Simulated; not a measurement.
Cu3O2:

```xyz
5
Lattice="-2.0230 2.0230 3.6736 2.0230 -2.0230 3.6736 2.0230 2.0230 -3.6736" Properties=species:S:1:pos:R:3 pbc="T T T"
Cu    0.0000    0.0000    0.0000
Cu    0.0000    2.0230    1.8368
Cu    2.0230    0.0000    1.8368
O     0.0000    2.0230    0.0000
O     2.0230    0.0000    0.0000
```

The cell comes from a database or a generator and needn't be the stable form of this composition.

Base run:

- Program: an electronic-structure code
- Functional: r2SCAN
- Potentials or basis: built-in PAW
- Cutoff: 500 eV (not typed: the program's choice for these potentials)
- k mesh: 9 × 9 × 9
- Occupations: fermi-dirac, width 0.05 eV
- Spin: no spin polarisation

Its results: band gap on the k mesh none (metal or under the smearing width); pressure -4.6 GPa.

Task: The run is repeated on the same cell with these changes: functional from r2SCAN to RPBE; cutoff from 500 eV (not typed: the program's choice for these potentials) to 420 eV (not typed: the program's choice for these potentials). What comes out?

Result: Band gap on the k mesh none (metal or under the smearing width); pressure 5.4 GPa.

Caveats: an odd number of electrons without spin polarisation forces a metal; a magnetic or distorted state may lie lower; the run has no spin polarisation; semilocal functionals often make such compounds metallic where correlation or magnetic order opens a gap, which also shifts bond lengths; the PAW data sets come from PBE, with cores solved anew for the run's functional, which leaves a small shift of forces and pressure; the density of states is complete only up to the lowest level of the last band computed.

Timing: of two timed runs behind this (inputs of 5 atoms), the shorter needed 24 s of wall time and the longer 50 s, on 2 threads of Arm Neoverse V1. Launch command: `dft run input.yaml --threads 2 --pin off --max-ram 5632MiB --backend cpu --events-out ev --progress --plain --runs-dir out`. The hosts were shared with other jobs. The program was a development build.
